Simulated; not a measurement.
# Re: response to strain

Aim: deform Re (equal xy, yz and zx engineering shear strains of -1 %) and compute stress, forces and field gradients with LAPW, PAW and all-electron datasets made for the crystal.

Computed with an electronic-structure code (DFT PBEsol, scalar-relativistic, unless a step's input says otherwise).

## 1. Starting point

It takes space group Fm-3m (No. 225, cubic). The conventional cell has a = 3.950 Å, b = 3.950 Å, c = 3.950 Å, α = 90.00°, β = 90.00°, γ = 90.00°. Around Re (site symmetry m-3m) lie 12 Re at 2.79 Å.

Structure file:

```
CELL_PARAMETERS angstrom
0.00000 1.97500 1.97500
1.97500 0.00000 1.97500
1.97500 1.97500 0.00000
ATOMIC_POSITIONS crystal
Re 0.00000 0.00000 0.00000
```

## 2. The deformed structure

Space group Fm-3m before, R-3m after.

## 3. Full-potential LAPW

input.yaml

```yaml
crystal:
  lattice:
    - [-0.01975, 1.965125, 1.965125]
    - [1.965125, -0.01975, 1.965125]
    - [1.965125, 1.965125, -0.01975]
  atoms:
    - { symbol: Re, position: [0.0, 0.0, 0.0] }
kpoints:
  mp_grid: { grid: [14, 14, 14] }
  band_path:
    path:
      - [0.0, 0.0, 0.0]
      - [0.5, 0.5, 0.5]
      - [0.2525443832, 0.5, 0.7474556168]
      - [-0.2525443832, 0.2525443832, 0.5]
      - [0.0, 0.0, 0.5]
      - [0.0, 0.0, 0.0]
      - [-0.3762721916, 0.0, 0.3762721916]
      - [0.0, 0.3762721916, 0.6237278084]
      - [0.0, 0.5, 0.5]
    npoints: 5
scf:
  occupations: { method: fermi_dirac, width: 0.05 }
hamiltonian:
  xc: pbesol
  pseudopotentials: { kind: all_electron, lapw: { basis_error: 0.00025 } }
output:
  forces: true
  stress: true
  eigenvalues: true
```

The run is started by

```bash
$ dft run input.yaml --threads 1 --pin off --max-ram 3072MiB --backend cpu --events-out ev --progress --plain --runs-dir out
```

The program printed (excerpt; [...] marks lines left out):

```text
LAPW: plane waves up to 9.087 Å⁻¹, error target 2.5e-4 eV per atom; small_component_spin mean_spin; Re in spheres of 1.390 Å, 45 of its electrons in bands, Dirac shells []
[...]
Pseudopotentials: kind: all_electron
Pseudopotential: Re, LAPW, valence charge 45, Koelling and Harmon's equation, gaussian nucleus
Functional definition: PBEsol
[...]
Crystal: 1 atoms, lattice volume = 15.406 Å³
Basis set: ecut = 314.6381951186059 eV, 181 PW (Γ), exchange–correlation at level 2
Bands: 27, of which v1, the nominal top of the filled ones, is band 23 counted from 1 (22 counted from 0)
Symmetry: 12 space group operations
Space group: R-3m (ITA 166), of the structure as read, at distance tolerance 2.5e-5 Å
k-points: 288 of 2744
[...]
SCF iter   1: F=—  HF=-454022.261334 eV  |F-HF|=—  |Δ(HF+E_count)|=         —  Δρ=3.13e-2  dr2=7.26e-2  ethr=1.60e-4  ⟨swp⟩=3.0  Hψ=48074  notcnv=0
[...]
the basis was enlarged: its passes take 1019.9 KiB over the memory plan, 1 of 1 planned eigensolver slots
[...]
SCF iter   8: F=-454022.035502 eV  HF=-454022.035502 eV  |F-HF|=3.89e-8  |Δ(HF+E_count)|=   2.95e-7  Δρ=2.45e-5  dr2=7.75e-8  ethr=3.16e-9  ⟨swp⟩=2.0  Hψ=22980  notcnv=0
[...]
the search or the solves at the SCF's close seem to have found levels that the self-consistency loop had missed (the run counts 1). By its estimate they hold under 1e-12 electrons; where the run keeps them, the occupations were computed again with them
NSCF: frozen V_eff on 41 k-points
SCF converged after 8 iterations
Free energy (F): -454022.035502 eV
[...]
E sigma→0 (E₀):  -454022.030920 eV
Entropy (-TS):   -0.009164 eV (-9.164 meV/atom)
Fermi energy:    29.330516 eV
[...]
--- Forces (eV/Å), atoms counted from 1 ---
  atom   1  Re    -0.00000000    -0.00000000     0.00000000
[...]
--- Stress (GPa, compression-positive) ---
      -18.272096       1.475913       1.475913
        1.475913     -18.272096       1.475913
        1.475913       1.475913     -18.272096
  P = ⅓ Tr σ = -18.2721 GPa (-182.721 kbar)
--- Band table (eV; the first three rows and the last of 288) ---
[...]
```

Run time: 45 s. Hardware: 1 thread of Arm Neoverse V2, shared host; peak memory 0.62 GiB.

Result: pressure -18.27 GPa; no gap.

## 4. PAW with frozen cores

input.yaml

```yaml
crystal:
  lattice:
    - [-0.01975, 1.965125, 1.965125]
    - [1.965125, -0.01975, 1.965125]
    - [1.965125, 1.965125, -0.01975]
  atoms:
    - { symbol: Re, position: [0.0, 0.0, 0.0] }
kpoints:
  mp_grid: { grid: [14, 14, 14] }
scf:
  occupations: { method: fermi_dirac, width: 0.05 }
hamiltonian:
  xc: pbesol
  pseudopotentials: { kind: paw }
output:
  forces: true
  stress: true
  eigenvalues: true
  efg: { contact_densities: true }
  write_density: true
  write_potential: true
  elf: true
  volumetric_format: npy
```

The run is started by

```bash
$ dft run input.yaml --threads 1 --pin off --max-ram 3072MiB --backend cpu --events-out ev --progress --plain --runs-dir out
```

The program printed (excerpt; [...] marks lines left out):

```text
Re: output.efg is read without spin–orbit coupling, which moves field gradients at and beside such atoms by some per cent and up to a factor of two; PAW files take it under magnetization.noncollinear and magnetization.spin_orbit
[...]
Pseudopotentials: kind: paw
Pseudopotential: Re, paw, valence charge 15, recommended cutoff 420 eV (normal)
Functional definition: PBEsol
[...]
Crystal: 1 atoms, lattice volume = 15.406 Å³
Basis set: ecut = 420 eV, 301 PW (Γ), exchange–correlation on 40×40×40 points (8 copies of the dense FFT grid, shifted against one another)
Bands: 12, of which v1, the nominal top of the filled ones, is band 8 counted from 1 (7 counted from 0)
Symmetry: 12 space group operations
Space group: R-3m (ITA 166), of the structure as read, at distance tolerance 2.5e-5 Å
k-points: 288 of 2744
[...]
SCF converged after 6 iterations
Free energy (F): -10737.127882 eV
[...]
E sigma→0 (E₀):  -10737.123298 eV
Entropy (-TS):   -0.009168 eV (-9.168 meV/atom)
Fermi energy:    22.812397 eV
[...]
--- Forces (eV/Å), atoms counted from 1 ---
  atom   1  Re    -0.00000000    -0.00000000     0.00000000
[...]
--- Stress (GPa, compression-positive) ---
      -18.397361       1.474786       1.474786
        1.474786     -18.397361       1.474786
        1.474786       1.474786     -18.397361
  P = ⅓ Tr σ = -18.3974 GPa (-183.974 kbar)
--- PAW observables at the nuclei: V_zz in 10²¹ V/m², potentials from the cell's mean, atoms counted from 1 ---
  atom   1  Re V_zz =    -2.926933   η = 0.0000   by run symmetry: allowed
            electrostatic potential = -15142.413738 V   contact ρ = 9531504.522477 e/Å³
--- Band table (eV; the first three rows and the last of 288) ---
  k-point 0: bands = ["-57.2307", "-18.5757", "-18.5757", "-18.5331", "12.9811", "20.9348", "20.9348", "21.2076", "24.0189", "24.0189", "35.8444", "41.0113"]
[...]
```

Run time: 4.2 s. Hardware: 1 thread of Arm Neoverse V2, shared host; peak memory 0.38 GiB.

In short: pressure -18.40 GPa; no gap; Vzz Re -2.93 (η = 0.00) (10²¹ V/m²).

The fields are shown in the conventional cell of this run's space group, carried over from its grid by interpolation.

Density in a lattice plane of the grid's cell (edges 2.81 and 6.77 Å, at 0.000 of the third edge), which holds Re.

Ten even steps from '0' (0.19 e/Å³) to '9' (6.67 e/Å³):
```
9841000148
4310000013
0000000000
0000000000
0000000000
0000111000
0000121000
0000010000
0000000000
0000000000
0000000000
0000010000
0000121000
0000111000
0000000000
0000000000
0000000000
4310000013
9841000148
9962000269
```
Columns run along the first of these edges and rows up along the second, over one cell in 10 and 20 even steps from the bottom left corner. Atoms in the plane (fractional): Re at (0.00, 0.00).

ELF in the same plane.

Ten even steps from '0' (0.23) to '9' (0.71):
```
8982131289
8630131036
1012222210
2332000233
4320000023
4310232013
3201343102
2200121002
1111111111
0122333221
1111111111
2200121002
3201343102
4310232013
4320000023
2332000233
1012222210
8630131036
8982131289
0694131496
```
Columns run along the first of these edges and rows up along the second, over one cell in 10 and 20 even steps from the bottom left corner. Atoms in the plane (fractional): Re at (0.00, 0.00).

Both are smooth fields of the valence electrons: close to the nuclei they are not physical.

## 5. All-electron PAW on datasets made for the crystal

Changes to input.yaml since step 4:

```diff
@@ -13,3 +13,3 @@
   xc: pbesol
-  pseudopotentials: { kind: paw }
+  pseudopotentials: { kind: all_electron, datasets: crystal }
 output:
@@ -19,5 +19 @@
   efg: { contact_densities: true }
-  write_density: true
-  write_potential: true
-  elf: true
-  volumetric_format: npy
```

The run is started by

```bash
$ dft run input.yaml --threads 1 --pin off --max-ram 3072MiB --backend cpu --events-out ev --progress --plain --runs-dir out
```

The program printed (excerpt; [...] marks lines left out):

```text
[...]
Re: output.efg is read without spin–orbit coupling, which moves field gradients at and beside such atoms by some per cent and up to a factor of two; PAW files take it under magnetization.noncollinear and magnetization.spin_orbit
[...]
Pseudopotentials: kind: all_electron
Pseudopotential: Re, paw, valence charge 29, recommended cutoff 260 eV (normal), Koelling and Harmon's equation, gaussian nucleus
Functional definition: PBEsol
[...]
Crystal: 1 atoms, lattice volume = 15.406 Å³
Basis set: ecut = 260 eV, 149 PW (Γ), exchange–correlation on 30×30×30 points (8 copies of the dense FFT grid, shifted against one another)
Bands: 12, of which v1, the nominal top of the filled ones, is band 8 counted from 1 (7 counted from 0)
Symmetry: 12 space group operations
Space group: R-3m (ITA 166), of the structure as read, at distance tolerance 2.5e-5 Å
k-points: 288 of 2744
[...]
Fermi energy:    29.330532 eV
[...]
  The terms above E_closure are by the made datasets' own strengths, without shells solved beside the bands.
--- Forces (eV/Å), atoms counted from 1 ---
  atom   1  Re     0.00000000    -0.00000000    -0.00000000
[...]
--- Stress (GPa, compression-positive) ---
      -18.272690       1.474577       1.474577
        1.474577     -18.272690       1.474577
        1.474577       1.474577     -18.272690
  P = ⅓ Tr σ = -18.2727 GPa (-182.727 kbar)
  It holds what live shells' own plane waves past their cutoff add
--- PAW observables at the nuclei: V_zz in 10²¹ V/m², potentials from the cell's mean, atoms counted from 1 ---
  atom   1  Re V_zz =    -2.912228   η = 0.0000   by run symmetry: allowed
            electrostatic potential = -15139.539258 V   contact ρ = 9526463.476777 e/Å³
--- Band table (eV; the first three rows and the last of 288) ---
  k-point 0: bands = ["-50.7177", "-12.0602", "-12.0602", "-12.0182", "19.4962", "27.4529", "27.4529", "27.7255", "30.5374", "30.5374"]
[...]
```

It took 24 s on 1 thread of Arm Neoverse V2, shared host; peak memory 0.71 GiB.

Result: pressure -18.27 GPa; no gap; Vzz Re -2.91 (η = 0.00) (10²¹ V/m²).

## 6. Stress and forces compared

Stress (GPa, compression positive):

| method | xx | yy | zz | yz | xz | xy |
| --- | --- | --- | --- | --- | --- | --- |
| LAPW | -18.27 | -18.27 | -18.27 | 1.48 | 1.48 | 1.48 |
| PAW | -18.40 | -18.40 | -18.40 | 1.47 | 1.47 | 1.47 |
| crystal datasets | -18.27 | -18.27 | -18.27 | 1.47 | 1.47 | 1.47 |

| method | pressure (GPa) | Vzz Re (10²¹ V/m²) | SCF cycles, all passes |
| --- | --- | --- | --- |
| LAPW | -18.27 | – | 8 |
| PAW | -18.40 | -2.93 | 6 |
| crystal datasets | -18.27 | -2.91 | 7 |

## 7. Summary of results

| quantity | value |
| --- | --- |
| pressure | LAPW -18.27, PAW -18.40, crystal datasets -18.27 GPa |
| largest shear or deviatoric stress (LAPW) | 1.48 GPa |

The largest part of the stress beyond the pressure is 1.48 GPa in size. No run of the undeformed cell stands beside it, so the pressure holds what the given cell had before the change. PAW: stress within 0.13 GPa of LAPW. Crystal datasets: stress within 0.01 GPa of LAPW. Spin-orbit coupling is left out, though the cell holds Re; in elements this heavy it can shift bands and gaps by tenths of an eV.
